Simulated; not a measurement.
**interstitial Ca in CaSb2: molecular dynamics**

Purpose: to see whether the interstitial stays in its void or moves on. The start is relaxed first. Runs: 190 steps of 6 fs at constant energy, with velocities drawn for 1800 K; 200 steps of 2 fs under a Nosé-Hoover thermostat at 1260 K. The host cell (P2_1/m) has 24 atoms; the extra atom is the last.

Program: an electronic-structure code. Level of theory: DFT PBEsol, plane waves, PAW, scalar-relativistic, no spin polarisation. These are calculated values, not measurements.

### Step 1. The starting structure

The cell holds 25 atoms (Ca9Sb16): a = 9.393 Å, b = 8.542 Å, c = 9.001 Å, α = 90.00°, β = 103.03°, γ = 90.00°.

Its coordinates follow in the input file.

### Step 2. Preparing the start

The input, input.yaml:

```yaml
accuracy: low
crystal:
  lattice:
    - [9.393464, 0.0, 0.0]
    - [0.0, 8.541608, 0.0]
    - [-2.029298, 0.0, 8.769303]
  atoms:
    - { symbol: Ca, position: [0.2046438, 0.125, 0.2877825] }
    - { symbol: Ca, position: [0.2953562, 0.375, 0.7122175] }
    - { symbol: Sb, position: [0.4001958, 0.125, 0.0194731] }
    - { symbol: Sb, position: [0.0998042, 0.375, 0.9805269] }
    - { symbol: Sb, position: [0.0249948, 0.125, 0.6169717] }
    - { symbol: Sb, position: [0.4750052, 0.375, 0.3830283] }
    - { symbol: Ca, position: [0.2046438, 0.625, 0.2877825] }
    - { symbol: Ca, position: [0.2953562, 0.875, 0.7122175] }
    - { symbol: Sb, position: [0.4001958, 0.625, 0.0194731] }
    - { symbol: Sb, position: [0.0998042, 0.875, 0.9805269] }
    - { symbol: Sb, position: [0.0249948, 0.625, 0.6169717] }
    - { symbol: Sb, position: [0.4750052, 0.875, 0.3830283] }
    - { symbol: Ca, position: [0.7046438, 0.125, 0.2877825] }
    - { symbol: Ca, position: [0.7953562, 0.375, 0.7122175] }
    - { symbol: Sb, position: [0.9001958, 0.125, 0.0194731] }
    - { symbol: Sb, position: [0.5998042, 0.375, 0.9805269] }
    - { symbol: Sb, position: [0.5249948, 0.125, 0.6169717] }
    - { symbol: Sb, position: [0.9750052, 0.375, 0.3830283] }
    - { symbol: Ca, position: [0.7046438, 0.625, 0.2877825] }
    - { symbol: Ca, position: [0.7953562, 0.875, 0.7122175] }
    - { symbol: Sb, position: [0.9001958, 0.625, 0.0194731] }
    - { symbol: Sb, position: [0.5998042, 0.875, 0.9805269] }
    - { symbol: Sb, position: [0.5249948, 0.625, 0.6169717] }
    - { symbol: Sb, position: [0.9750052, 0.875, 0.3830283] }
    - { symbol: Ca, position: [0.7277796, 0.8798827, 0.4029069] }
basis:
  ecutwfc: 420.0
kpoints:
  mp_grid: { grid: [2, 2, 2] }
hamiltonian:
  xc: pbesol
scf:
  occupations: { method: fermi_dirac, width: 0.05 }
  lower_state_search: "off"
relax:
  f_tol: 0.08
  max_steps: 25
  adjacent_minimum: "off"
```

On the command line:

```sh
$ dft run input.yaml --threads 4 --pin off --max-ram 10240MiB --backend cpu --events-out ev --progress --plain --runs-dir out
```

Log (excerpt; [...] marks lines left out):

```text
Warning: RAYON_NUM_THREADS=4 ignored (pool sized by the plan → 4); use --threads N
[...]
Pseudopotentials: kind: paw
Pseudopotential: Ca, paw, valence charge 10, recommended cutoff 420 eV (normal), Ca.paw
Pseudopotential: Sb, paw, valence charge 15, recommended cutoff 420 eV (normal), Sb.paw
Functional definition: PBEsol
[...]
Crystal: 25 atoms, lattice volume = 703.608 Å³
Basis set: ecut = 420 eV, 13743 PW (Γ), exchange–correlation on 128×120×128 points (8 copies of the dense FFT grid, shifted against one another)
Bands: 198, of which v1, the nominal top of the filled ones, is band 165 counted from 1 (164 counted from 0)
Symmetry: 1 space group operations
[...]
relax step   1: F+E_penalty+E_count = -118680.55809555 eV  Δ(F+E_penalty+E_count) = +0.000e0 eV  max|allowed force component| = 6.873e0 eV/Å  Δτ_max = 0.0000 Å  (6 SCF iters, dr2 threshold 1.00e-4 eV, accepted)
[...]
relax step   2: F+E_penalty+E_count = -118683.27206084 eV  Δ(F+E_penalty+E_count) = -2.714e0 eV  max|allowed force component| = 2.976e0 eV/Å  Δτ_max = 0.1950 Å  (7 SCF iters, dr2 threshold 1.00e-4 eV, accepted)
[...]
relax step   3: F+E_penalty+E_count = -118685.48661844 eV  Δ(F+E_penalty+E_count) = -2.215e0 eV  max|allowed force component| = 1.445e0 eV/Å  Δτ_max = 0.1944 Å  (7 SCF iters, dr2 threshold 1.00e-4 eV, accepted)
[...]
SCF iter   1: F=—  HF=-118686.661601 eV  |F-HF|=—  |Δ(HF+E_count)|=         —  Δρ=6.74e-3  dr2=1.42e0  ethr=4.34e-4  ⟨swp⟩=1.1  Hψ=6354  notcnv=0  defer=48
[...]
```

### Step 3. More of the same log: start relaxed

Output, continued:

```text
relax step   4: F+E_penalty+E_count = -118686.36961488 eV  Δ(F+E_penalty+E_count) = -8.830e-1 eV  max|allowed force component| = 8.151e-1 eV/Å  Δτ_max = 0.1950 Å  (6 SCF iters, dr2 threshold 1.00e-4 eV, accepted)
preconditioner: auto → Kerker (q_TF=auto, 2.405 Å⁻¹)  [metal: Δε(μ)=0.112 eV  Ē_g=6.693 eV  σ=0.050 eV  W_gap=0.44  n_scr=174 (ndim 8)  ℏωp=13.9 eV  f_vac=0.000  D(μ)=4.96/eV (n_scr^D=18)]
relax step   5: F+E_penalty+E_count = -118686.87813556 eV  Δ(F+E_penalty+E_count) = -5.085e-1 eV  max|allowed force component| = 5.336e-1 eV/Å  Δτ_max = 0.2000 Å  (6 SCF iters, dr2 threshold 1.00e-4 eV, accepted)
preconditioner: auto → Resta (q_TF=auto, 2.405 Å⁻¹)  ε∞=5.3  [insulator: Δε(μ)=0.137 eV  Ē_g=6.697 eV  σ=0.050 eV  W_gap=0.52  n_scr=174 (ndim 8)  ℏωp=13.9 eV  f_vac=0.000  D(μ)=5.59/eV (n_scr^D=22)  ε∞_Penn≈5.3]
relax step   6: F+E_penalty+E_count = -118687.06776743 eV  Δ(F+E_penalty+E_count) = -1.896e-1 eV  max|allowed force component| = 2.364e-1 eV/Å  Δτ_max = 0.1901 Å  (6 SCF iters, dr2 threshold 9.06e-5 eV, accepted)
preconditioner: auto → Kerker (q_TF=auto, 2.405 Å⁻¹)  [metal: Δε(μ)=0.045 eV  Ē_g=6.693 eV  σ=0.050 eV  W_gap=0.22  n_scr=174 (ndim 8)  ℏωp=13.9 eV  f_vac=0.000  D(μ)=10.13/eV (n_scr^D=48)]
relax step   7: F+E_penalty+E_count = -118687.22311297 eV  Δ(F+E_penalty+E_count) = -1.553e-1 eV  max|allowed force component| = 1.627e-1 eV/Å  Δτ_max = 0.2000 Å  (7 SCF iters, dr2 threshold 1.10e-5 eV, accepted)
preconditioner: auto → Kerker (q_TF=auto, 2.405 Å⁻¹)  [metal: Δε(μ)=0.016 eV  Ē_g=6.719 eV  σ=0.050 eV  W_gap=0.08  n_scr=174 (ndim 8)  ℏωp=13.9 eV  f_vac=0.000  D(μ)=6.31/eV (n_scr^D=22)]
relax step   8: F+E_penalty+E_count = -118687.34780854 eV  Δ(F+E_penalty+E_count) = -1.247e-1 eV  max|allowed force component| = 2.024e-1 eV/Å  Δτ_max = 0.1978 Å  (9 SCF iters, accepted)
preconditioner: auto → Kerker (q_TF=auto, 2.405 Å⁻¹)  [metal: Δε(μ)=0.001 eV  Ē_g=6.722 eV  σ=0.050 eV  W_gap=0.01  n_scr=174 (ndim 8)  ℏωp=13.9 eV  f_vac=0.000  D(μ)=4.76/eV (n_scr^D=18)]
relax step   9: F+E_penalty+E_count = -118687.40015225 eV  Δ(F+E_penalty+E_count) = -5.234e-2 eV  max|allowed force component| = 2.000e-1 eV/Å  Δτ_max = 0.1920 Å  (7 SCF iters, dr2 threshold 1.94e-5 eV, accepted)
preconditioner: auto → Kerker (q_TF=auto, 2.405 Å⁻¹)  [metal: Δε(μ)=0.047 eV  Ē_g=6.708 eV  σ=0.050 eV  W_gap=0.23  n_scr=174 (ndim 8)  ℏωp=13.9 eV  f_vac=0.000  D(μ)=5.15/eV (n_scr^D=22)]
relax step  10: F+E_penalty+E_count = -118687.43510440 eV  Δ(F+E_penalty+E_count) = -3.495e-2 eV  max|allowed force component| = 1.240e-1 eV/Å  Δτ_max = 0.0838 Å  (6 SCF iters, dr2 threshold 3.91e-5 eV, accepted)
preconditioner: auto → Kerker (q_TF=auto, 2.405 Å⁻¹)  [metal: Δε(μ)=0.032 eV  Ē_g=6.722 eV  σ=0.050 eV  W_gap=0.15  n_scr=174 (ndim 8)  ℏωp=13.9 eV  f_vac=0.000  D(μ)=5.00/eV (n_scr^D=18)]
relax step  11: F+E_penalty+E_count = -118687.44114160 eV  Δ(F+E_penalty+E_count) = -6.037e-3 eV  max|allowed force component| = 6.571e-2 eV/Å  Δτ_max = 0.0503 Å  (8 SCF iters, accepted)
Free energy (F): -118687.441142 eV
Harris-Foulkes:  -118687.441142 eV  (|F-HF|=2.39e-8)
Internal energy: -118687.398712 eV  (E = F + TS)
E sigma→0 (E₀):  -118687.419927 eV
Entropy (-TS):   -0.042429 eV (-1.697 meV/atom)
Fermi energy:    9.682018 eV
--- Per-component energies (eV) ---
  E_band       = -3785.895890
  E_kinetic    = 5840.017794
  E_local      = -32119.693055  (includes V_loc(G=0)·N_el)
  E_nonlocal   = 6411.491859
  E_hartree    = 13837.294212
  E_xc         = -3431.945318
  E_vxc        = -3092.074132  (∫ρ·V_xc dr)
  E_paw        = -79531.718594  (= ΣΔE_a)
  E_vpaw       = -8500.225958  (= ΣTr[D̂ρ^β])
  E_aug_tail   = -0.000082  (compensation charges beyond the density's cutoff)
  E_ewald      = -29699.224390
[...]
  E_core_change = 6.378861  (= ΣΔE_core)
  E_smearing   = -0.042429  (= −TS)
  E_closure    = -0.000000  (closes the sum)
  Σ components = -118687.441142   (vs F -118687.441142, Δ=0.00e0)
--- Forces (eV/Å), atoms counted from 1 ---
  atom   1  Ca    -0.00102791    -0.01404141     0.01560681
  atom   2  Ca    -0.02599322     0.00067140     0.00882624
  atom   3  Sb    -0.01097425     0.00365178    -0.00930537
  atom   4  Sb     0.06571427     0.00102270    -0.00585691
  atom   5  Sb     0.00779124     0.00725572    -0.00416342
  atom   6  Sb     0.04398536     0.00336493     0.00294986
  atom   7  Ca    -0.00093644     0.01432047     0.01668850
  atom   8  Ca     0.01475241     0.00056220    -0.02979501
  atom   9  Sb    -0.00904331    -0.00412122    -0.00966217
  atom  10  Sb    -0.01114247     0.00119474    -0.01688414
  atom  11  Sb     0.01334163    -0.01044409    -0.00599300
  atom  12  Sb    -0.05986599     0.00193038     0.00831221
  atom  13  Ca     0.00028027    -0.00091241     0.01231739
  atom  14  Ca     0.00986896    -0.00096276    -0.01284999
  atom  15  Sb    -0.00121383     0.01100500    -0.00356911
  atom  16  Sb    -0.04548626    -0.00314021    -0.00854358
  atom  17  Sb     0.04526533    -0.01663598    -0.00875634
  atom  18  Sb    -0.05044514     0.00160025     0.02223141
  atom  19  Ca     0.00110222    -0.00135056     0.01458073
  atom  20  Ca    -0.02272134    -0.00107896    -0.02817206
  atom  21  Sb     0.00267585    -0.00701611    -0.00340758
  atom  22  Sb     0.03035104    -0.00231869    -0.02818156
  atom  23  Sb     0.03987629     0.01716070    -0.00752036
  atom  24  Sb    -0.00584826    -0.00051201     0.06011181
  atom  25  Ca    -0.03025134    -0.00120179     0.02112925
  max |Σ_I F_I| component: 9.36e-5 eV/Å
--- Relaxed structure (11 steps of the walk, 11 accepted, 0 SCFs on fresh bases) ---
  F+E_penalty+E_count = -118687.44114160 eV   max|allowed force component| = 6.571e-2 eV/Å
  atoms:
    - { symbol: Ca, position: [0.20457871846770379, 0.13957166937437326, 0.2862203335278568] }
    - { symbol: Ca, position: [0.28932706943382014, 0.37521282120851696, 0.6973078984755888] }
    - { symbol: Sb, position: [0.36991903293471945, 0.12907067051632784, -0.00655077111594606] }
    - { symbol: Sb, position: [0.11640536457346527, 0.37515597563846376, 0.9845145561548296] }
    - { symbol: Sb, position: [0.02210809574908383, 0.11172829702563065, 0.5723947982164539] }
    - { symbol: Sb, position: [0.47390245345174403, 0.3750877986354407, 0.42657936474203195] }
    - { symbol: Ca, position: [0.20449994026729293, 0.6107785300850408, 0.28617749973848394] }
    - { symbol: Ca, position: [0.28490793103727524, 0.8750578213198091, 0.7021750962025591] }
    - { symbol: Sb, position: [0.3699362975225502, 0.6213053006215465, -0.006539138136436375] }
    - { symbol: Sb, position: [0.16910757515321068, 0.8751757326090125, 1.0135981860549899] }
    - { symbol: Sb, position: [0.02183455760401945, 0.6387788426497898, 0.5723918602286117] }
    - { symbol: Sb, position: [0.4469517883531313, 0.8751218623863873, 0.3898843134099589] }
    - { symbol: Ca, position: [0.6577816816944669, 0.15040442017254957, 0.2507997219851602] }
    - { symbol: Ca, position: [0.8187552996954874, 0.37517272656872275, 0.6943801428113787] }
    - { symbol: Sb, position: [0.8868640561390292, 0.1488138964580664, 0.03623089006747073] }
    - { symbol: Sb, position: [0.6303133098702913, 0.37528179090862107, 0.9585279143146658] }
    - { symbol: Sb, position: [0.5476810019491326, 0.10424017436240016, 0.6501929796419105] }
    - { symbol: Sb, position: [0.9502243705542024, 0.37520114750415673, 0.3501125544562379] }
    - { symbol: Ca, position: [0.6577475610600975, 0.6001892948780755, 0.2508942617079105] }
    - { symbol: Ca, position: [0.8643528666168754, 0.8750865638088761, 0.8324239829286479] }
    - { symbol: Sb, position: [0.8867600669445401, 0.6014174528231024, 0.0362567351437695] }
    - { symbol: Sb, position: [0.592190779839178, 0.8752680592567581, 0.9714180040060081] }
    - { symbol: Sb, position: [0.5478222442252013, 0.6460198431174228, 0.6500297513814267] }
    - { symbol: Sb, position: [0.9492097388447358, 0.8753013461839542, 0.2884269521278114] }
    - { symbol: Ca, position: [0.7645977980187455, 0.8754406618869565, 0.5150590119286172] }
```

Wall time 75 s (4 threads of Intel Xeon 6975P-C (Granite Rapids), shared host); peak memory 3.1 GiB.

Step by step:

| step | energy from step 1 (eV/cell) | largest force component (eV/Å) |
| --- | --- | --- |
| 1 | 0.0000 | 6.8729 |
| 2 | -2.7140 | 2.9756 |
| 3 | -4.9285 | 1.4452 |
| 4 | -5.8115 | 0.8151 |
| 5 | -6.3200 | 0.5336 |
| 6 | -6.5097 | 0.2364 |
| 7 | -6.6650 | 0.1627 |
| 8 | -6.7897 | 0.2024 |
| 9 | -6.8421 | 0.2000 |
| 10 | -6.8770 | 0.1240 |
| 11 | -6.8830 | 0.0657 |

Step 1 is the start.

The atom that moved most is Ca20, by 1.13 Å.

### Step 4. Run 1

190 steps of 6 fs at constant energy, with velocities drawn for 1800 K, from the relaxed start.

The input, input.yaml:

```yaml
accuracy: low
crystal:
  lattice:
    - [9.393464, 0.0, 0.0]
    - [0.0, 8.541608, 0.0]
    - [-2.029298, 0.0, 8.769303]
  atoms:
    - { symbol: Ca, position: [0.20457872, 0.13957167, 0.28622033] }
    - { symbol: Ca, position: [0.28932707, 0.37521282, 0.6973079] }
    - { symbol: Sb, position: [0.36991903, 0.12907067, -0.00655077] }
    - { symbol: Sb, position: [0.11640536, 0.37515598, 0.98451456] }
    - { symbol: Sb, position: [0.0221081, 0.1117283, 0.5723948] }
    - { symbol: Sb, position: [0.47390245, 0.3750878, 0.42657936] }
    - { symbol: Ca, position: [0.20449994, 0.61077853, 0.2861775] }
    - { symbol: Ca, position: [0.28490793, 0.87505782, 0.7021751] }
    - { symbol: Sb, position: [0.3699363, 0.6213053, -0.00653914] }
    - { symbol: Sb, position: [0.16910758, 0.87517573, 1.01359819] }
    - { symbol: Sb, position: [0.02183456, 0.63877884, 0.57239186] }
    - { symbol: Sb, position: [0.44695179, 0.87512186, 0.38988431] }
    - { symbol: Ca, position: [0.65778168, 0.15040442, 0.25079972] }
    - { symbol: Ca, position: [0.8187553, 0.37517273, 0.69438014] }
    - { symbol: Sb, position: [0.88686406, 0.1488139, 0.03623089] }
    - { symbol: Sb, position: [0.63031331, 0.37528179, 0.95852791] }
    - { symbol: Sb, position: [0.547681, 0.10424017, 0.65019298] }
    - { symbol: Sb, position: [0.95022437, 0.37520115, 0.35011255] }
    - { symbol: Ca, position: [0.65774756, 0.60018929, 0.25089426] }
    - { symbol: Ca, position: [0.86435287, 0.87508656, 0.83242398] }
    - { symbol: Sb, position: [0.88676007, 0.60141745, 0.03625674] }
    - { symbol: Sb, position: [0.59219078, 0.87526806, 0.971418] }
    - { symbol: Sb, position: [0.54782224, 0.64601984, 0.65002975] }
    - { symbol: Sb, position: [0.94920974, 0.87530135, 0.28842695] }
    - { symbol: Ca, position: [0.7645978, 0.87544066, 0.51505901] }
basis:
  ecutwfc: 420.0
kpoints:
  mp_grid: { grid: [2, 2, 2] }
hamiltonian:
  xc: pbesol
scf:
  occupations: { method: fermi_dirac, width: 0.05 }
  lower_state_search: "off"
  max_iter: 67
md:
  timestep: 6
  n_steps: 190
  ensemble: nve
  temperature: 1800.0
  initial_velocities: maxwell_boltzmann
  seed: 38745
```

On the command line:

```sh
$ dft run input.yaml --threads 4 --pin off --max-ram 10240MiB --backend cpu --events-out ev --progress --plain --runs-dir out
```

Log (excerpt; [...] marks lines left out):

```text
Warning: md: disabling space-group detection — thermal motion breaks the input geometry's symmetry, so no spatial operation reduces the k-mesh or symmetrises the density; time reversal is kept, so that k and −k are solved as one point where they differ and the mesh holds both, and exact [...]
Warning: RAYON_NUM_THREADS=4 ignored (pool sized by the plan → 4); use --threads N
[...]
[... 3 set-up lines as earlier in the session ...]
[...]
md step    16: t =    96.00 fs  T =   594.8 K  F+E_penalty+E_count = -118683.69078688 eV  E_kin = 1.845339 eV  conserved = -118681.84544837 eV  (5 SCF iters)
[...]
md step    24: t =   144.00 fs  T =   952.5 K  F+E_penalty+E_count = -118684.80736422 eV  E_kin = 2.955006 eV  conserved = -118681.85235832 eV  (5 SCF iters)
[...]
md step    31: t =   186.00 fs  T =   935.2 K  F+E_penalty+E_count = -118684.74846740 eV  E_kin = 2.901339 eV  conserved = -118681.84712877 eV  (5 SCF iters)
md step    32: t =   192.00 fs  T =   956.0 K  F+E_penalty+E_count = -118684.81382807 eV  E_kin = 2.965842 eV  conserved = -118681.84798590 eV  (5 SCF iters)
```

[end of part 1 of 3]
